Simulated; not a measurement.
# YS: energies, forces and stress near the listed structure, part 2 of 2

How do energy, forces, pressure and gap of YS change under moves of single atoms, further strains and shifts, swapped elements, distortions that keep the symmetry, other functionals? Each case is one self-consistent run.

DFT PBEsol, scalar-relativistic, plane waves, PAW. Earlier steps stand in the parts before.

## Step 8: A change within the space group

What differs from the listed cell: strain xx, yy, zz, yz, xz, xy = +2.6, +2.6, +2.6, +0.0, +0.0, +0.0 %.

The input, input.yaml:

```yaml
crystal:
  lattice:
    - [0.0, 2.8152867015, 2.8152867015]
    - [2.8152867015, 0.0, 2.8152867015]
    - [2.8152867015, 2.8152867015, 0.0]
  atoms:
    - { symbol: "Y", position: [0.5, 0.5, 0.5] }
    - { symbol: S, position: [0.0, 0.0, 0.0] }
basis:
  ecutwfc: 420
kpoints:
  mp_grid: { grid: [14, 14, 14] }
hamiltonian:
  xc: pbesol
scf:
  occupations: { method: gaussian, width: 0.1 }
output:
  forces: true
  stress: true
  eigenvalues: true
  write_density: true
  write_potential: true
  elf: true
  volumetric_format: npy
```

Launch:

```console
$ dft run input.yaml --threads 1 --pin off --max-ram 1331MiB --backend cpu --events-out ev --progress --plain --runs-dir out
```

The log of the run (excerpt; [...] marks lines left out):

```text
Warning: RAYON_NUM_THREADS=1 ignored (pool sized by the plan → 1); use --threads N
[...]
Pseudopotentials: kind: paw
Pseudopotential: Y, paw, valence charge 11, recommended cutoff 420 eV (normal), Y.paw
Pseudopotential: S, paw, valence charge 6, recommended cutoff 420 eV (normal), S.paw
Functional definition: PBEsol
[...]
Crystal: 2 atoms, lattice volume = 44.627 Å³
Basis set: ecut = 420 eV, 893 PW (Γ), exchange–correlation on 54×54×54 points (8 copies of the dense FFT grid, shifted against one another)
Bands: 13, of which v1, the nominal top of the filled ones, is band 9 counted from 1 (8 counted from 0)
Symmetry: 48 space group operations
Space group: Fm-3m (ITA 225), of the structure as read, at distance tolerance 3.5e-5 Å
k-points: 104 of 2744
[...]
SCF iter   1: F=—  HF=-4684.161497 eV  |F-HF|=—  |Δ(HF+E_count)|=         —  Δρ=3.59e-3  dr2=8.94e-3  ethr=1.77e-3  ⟨swp⟩=5.7  Hψ=7330  notcnv=0
[...]
SCF iter   8: F=-4684.155631 eV  HF=-4684.155631 eV  |F-HF|=1.50e-8  |Δ(HF+E_count)|=   3.59e-7  Δρ=4.96e-6  dr2=1.94e-8  ethr=5.88e-10  ⟨swp⟩=7.0  Hψ=7897  notcnv=0
[...]
SCF converged after 8 iterations
Free energy (F): -4684.155631 eV
[...]
E sigma→0 (E₀):  -4684.152476 eV
Entropy (-TS):   -0.006310 eV (-3.155 meV/atom)
Fermi energy:    11.340818 eV
[...]
--- Forces (eV/Å), atoms counted from 1 ---
  atom   1  Y      0.00000000    -0.00000000    -0.00000000
  atom   2  S     -0.00000000     0.00000000    -0.00000000
[...]
--- Stress (GPa, compression-positive) ---
       -7.814311       0.000000       0.000000
        0.000000      -7.814311       0.000000
        0.000000       0.000000      -7.814311
  P = ⅓ Tr σ = -7.8143 GPa (-78.143 kbar)
--- Band table (eV; the first three rows and the last of 104) ---
  k-point 0: bands = ["-32.1784", "-12.1336", "-12.1336", "-12.1336", "-3.5052", "7.9244", "7.9244", "7.9244", "11.1903", "11.1903", "11.1903", "11.9531", "11.9531"]
[...]
```

Run time: 8.8 s. Hardware: 1 thread of an x86-64 CPU, shared host; peak memory 0.36 GiB.

The maps below are laid out on this run's own conventional cell (a, b, c = 5.631, 5.631, 5.631 Å).

Density in a lattice plane of the grid's cell (edges 5.63 and 5.63 Å, at 0.000 of the third edge), which holds Y and S.

Ten even steps from '0' (-0.04 e/Å³) to '9' (3.55 e/Å³):
```
123211001489998410011232
332210001247774210001223
221100000112321100000112
110000000001110000000001
000000000000000000000000
110000000001110000000001
321100000112221100000112
774210001223332210001247
998410011232123211001489
899520011221012211002599
998410011232123211001489
774210001223332210001247
321100000112221100000112
110000000001110000000001
000000000000000000000000
110000000001110000000001
221100000112321100000112
332210001247774210001223
123211001489998410011232
012211002599899520011221
```
Columns run along the first of these edges and rows up along the second, over one cell in 24 and 20 even steps from the bottom left corner. Atoms in the plane (fractional): Y at (0.00, 0.50), Y at (0.50, 0.00), S at (0.00, 0.00), S at (0.50, 0.50).

ELF in the same plane.

Ten even steps from ' ' (0.02) to '@' (0.84):
```
..--##@@@@##::..++@@@@%%##%%@@@@++..::##@@@@##--
%%%%@@@@@@**::..--##@@@@@@@@@@##--..::**@@@@@@%%
@@@@@@@@##++..  ..--**##%%##**--..  ..++##@@@@@@
%%####**++--..    ....::::::....    ..--++**####
::::::::..........::::::::::::::..........::::::
::::....    ..--++**####%%####**++--..    ....::
%%##**--..  ..++##@@@@@@@@@@@@@@##++..  ..--**##
@@@@@@##--..::**@@@@@@%%%%%%@@@@@@**::..--##@@@@
##%%@@@@++..::##@@@@##--..--##@@@@##::..++@@@@%%
--**@@@@**..::##@@@@**      **@@@@##::..**@@@@**
##%%@@@@++..::##@@@@##--..--##@@@@##::..++@@@@%%
@@@@@@##--..::**@@@@@@%%%%%%@@@@@@**::..--##@@@@
%%##**--..  ..++##@@@@@@@@@@@@@@##++..  ..--**##
::::....    ..--++**####%%####**++--..    ....::
::::::::..........::::::::::::::..........::::::
%%####**++--..    ....::::::....    ..--++**####
@@@@@@@@##++..  ..--**##%%##**--..  ..++##@@@@@@
%%%%@@@@@@**::..--##@@@@@@@@@@##--..::**@@@@@@%%
..--##@@@@##::..++@@@@%%##%%@@@@++..::##@@@@##--
    **@@@@##::..**@@@@**--**@@@@**..::##@@@@**  
```
Columns run along the first of these edges and rows up along the second, over one cell in 24 and 20 even steps from the bottom left corner. Atoms in the plane (fractional): Y at (0.00, 0.50), Y at (0.50, 0.00), S at (0.00, 0.00), S at (0.50, 0.50).

Both are smooth fields of the valence electrons: close to the nuclei they are not physical.

Maxima of ELF outside the ion cores: 0.85 in the shell around S, 0.8 Å from S.

## Step 9: Variant: scf.algorithm direct_min

input.yaml, as its differences from that of step 8:

```diff
@@ -16,9 +16,6 @@
   occupations: { method: gaussian, width: 0.1 }
+  algorithm: direct_min
 output:
   forces: true
+  eigenvalues: true
   stress: true
-  eigenvalues: true
-  write_density: true
-  write_potential: true
-  elf: true
-  volumetric_format: npy
```

Launch:

```console
$ dft run input.yaml --threads 1 --pin off --max-ram 1331MiB --backend cpu --events-out ev --progress --plain --runs-dir out
```

The log of the run (excerpt; [...] marks lines left out):

```text
Warning: RAYON_NUM_THREADS=1 ignored (pool sized by the plan → 1); use --threads N
[...]
[... 4 set-up lines as earlier in the session ...]
[...]
Crystal: 2 atoms, lattice volume = 44.627 Å³
Basis set: ecut = 420 eV, 893 PW (Γ), exchange–correlation on 54×54×54 points (8 copies of the dense FFT grid, shifted against one another)
Bands: 13, of which v1, the nominal top of the filled ones, is band 9 counted from 1 (8 counted from 0)
[... 2 set-up lines as earlier in the session ...]
k-points: 104 of 2744
[...]
SCF iter   1: F=—  HF=-4684.159054 eV  |F-HF|=—  |Δ(HF+E_count)|=         —  Δρ=4.18e-3  dr2=1.30e-2  ethr=1.77e-3  ⟨swp⟩=6.3  Hψ=5669  notcnv=0
[...]
SCF converged after 4 iterations
Stability not checked: this state was not tested for a lower state beside it, because a direct minimisation reached the state, and no test of it is asked (direct_minimisation; see scf.lower_state_search)
Free energy (F): -4684.155631 eV
[...]
E sigma→0 (E₀):  -4684.152476 eV
Entropy (-TS):   -0.006310 eV (-3.155 meV/atom)
Fermi energy:    11.340827 eV
[...]
--- Forces (eV/Å), atoms counted from 1 ---
  atom   1  Y      0.00000000    -0.00000000     0.00000000
  atom   2  S      0.00000000     0.00000000     0.00000000
[...]
--- Stress (GPa, compression-positive) ---
       -7.814396      -0.000000       0.000000
       -0.000000      -7.814396       0.000000
       -0.000000      -0.000000      -7.814396
  P = ⅓ Tr σ = -7.8144 GPa (-78.144 kbar)
--- Band table (eV; the first three rows and the last of 104) ---
  k-point 0: bands = ["-32.1783", "-12.1335", "-12.1335", "-12.1335", "-3.5053", "7.9242", "7.9242", "7.9242", "11.1904", "11.1904", "11.1904", "11.9531", "11.9531"]
[...]
```

It took 12 s on 1 thread of an x86-64 CPU, shared host; peak memory 0.43 GiB.

| run | ending | energy change | pressure (GPa) | gap (eV) | force (eV/Å) | cycles | time |
| --- | --- | --- | --- | --- | --- | --- | --- |
| step 8 | converged | 0 | -7.8 | 0.00 | 0.00 | 8 | 8.8 s |
| variant | converged | 0.0 meV/atom | -7.8 | 0.00 | 0.00 | 4 | 12 s |

Same state: the changed solver leaves the energy within 0.5 meV/atom.

## Step 10: A change within the space group

The change: strain xx, yy, zz, yz, xz, xy = -0.7, -0.7, -0.7, +0.0, +0.0, +0.0 %.

The input, input.yaml:

```yaml
crystal:
  lattice:
    - [0.0, 2.72499318, 2.72499318]
    - [2.72499318, 0.0, 2.72499318]
    - [2.72499318, 2.72499318, 0.0]
  atoms:
    - { symbol: "Y", position: [0.5, 0.5, 0.5] }
    - { symbol: S, position: [0.0, 0.0, 0.0] }
basis:
  ecutwfc: 420
kpoints:
  mp_grid: { grid: [14, 14, 14] }
hamiltonian:
  xc: pbesol
scf:
  occupations: { method: gaussian, width: 0.1 }
output:
  forces: true
  stress: true
  eigenvalues: true
  populations: true
```

Launch:

```console
$ dft run input.yaml --threads 1 --pin off --max-ram 1331MiB --backend cpu --events-out ev --progress --plain --runs-dir out
```

The log of the run (excerpt; [...] marks lines left out):

```text
Warning: RAYON_NUM_THREADS=1 ignored (pool sized by the plan → 1); use --threads N
[...]
[... 4 set-up lines as earlier in the session ...]
[...]
Crystal: 2 atoms, lattice volume = 40.469 Å³
Basis set: ecut = 420 eV, 749 PW (Γ), exchange–correlation on 54×54×54 points (8 copies of the dense FFT grid, shifted against one another)
Bands: 13, of which v1, the nominal top of the filled ones, is band 9 counted from 1 (8 counted from 0)
[... 1 set-up line as earlier in the session ...]
Space group: Fm-3m (ITA 225), of the structure as read, at distance tolerance 3.4e-5 Å
k-points: 104 of 2744
[...]
SCF iter   1: F=—  HF=-4684.264195 eV  |F-HF|=—  |Δ(HF+E_count)|=         —  Δρ=3.56e-3  dr2=7.15e-3  ethr=1.77e-3  ⟨swp⟩=5.6  Hψ=7556  notcnv=0
[...]
SCF iter   7: F=-4684.259735 eV  HF=-4684.259735 eV  |F-HF|=7.40e-8  |Δ(HF+E_count)|=   6.52e-7  Δρ=1.19e-5  dr2=9.69e-8  ethr=5.88e-10  ⟨swp⟩=4.3  Hψ=5419  notcnv=0
[...]
SCF converged after 7 iterations
Free energy (F): -4684.259735 eV
[...]
E sigma→0 (E₀):  -4684.256823 eV
Entropy (-TS):   -0.005823 eV (-2.911 meV/atom)
Fermi energy:    12.582281 eV
[...]
--- Forces (eV/Å), atoms counted from 1 ---
  atom   1  Y      0.00000000    -0.00000000    -0.00000000
  atom   2  S     -0.00000000     0.00000000     0.00000000
[...]
--- Stress (GPa, compression-positive) ---
        0.555168       0.000000       0.000000
        0.000000       0.555168      -0.000000
        0.000000      -0.000000       0.555168
  P = ⅓ Tr σ = 0.5552 GPa (5.552 kbar)
--- Band table (eV; the first three rows and the last of 104) ---
  k-point 0: bands = ["-30.5681", "-10.5360", "-10.5360", "-10.5360", "-2.5538", "9.2135", "9.2135", "9.2135", "12.3765", "12.3765", "12.3765", "13.2403", "13.2403"]
[...]
--- Löwdin populations: 2 sites ---
  site symbol       q [e]
     0      Y     10.7237
     1      S      6.1904
  spilling = 0.005048 (of n_electrons = 17.000000)
```

It took 7.7 s on 1 thread of an x86-64 CPU, shared host; peak memory 0.35 GiB.

Site by site:

```
atom  Löwdin electrons
  Y1             10.72
  S2              6.19
```

## Step 11: Results

This closing draws on all 2 parts.

```
step                                        case  energy (meV/atom)  pressure (GPa)  largest force (eV/Å)  gap on the mesh (eV)
   2         functional and cell changed: r2SCAN                n/a            -3.6                  0.00                  0.00
   5                     a single atom displaced               +0.0            -0.6                  1.11                  0.00
   7  one element swapped, cell strained: S → Te                n/a            12.0                  0.00                  0.00
   8             a change within the space group             +13.0*            -7.8                  0.00                  0.00
  10             a change within the space group             -39.1*             0.6                  0.00                  0.00
```

Energies are counted from step 5, with the smearing taken to zero; a star marks another k mesh, which can shift energies by itself, so starred rows don't rank against the others. Other atoms or functionals have another zero of energy (n/a). A gap of 0.00 means none on the mesh at this level.

**Reading.** Among the distorted cells of the listed formula and level the largest force, 1.11 eV/Å, comes in step 5, shared by 2 atoms. The distorted cells of the listed formula and level show no gap on the mesh. The runs treat Te without spin-orbit coupling. The final runs have no spin polarisation, so no magnetic state was tried and one may lie lower.
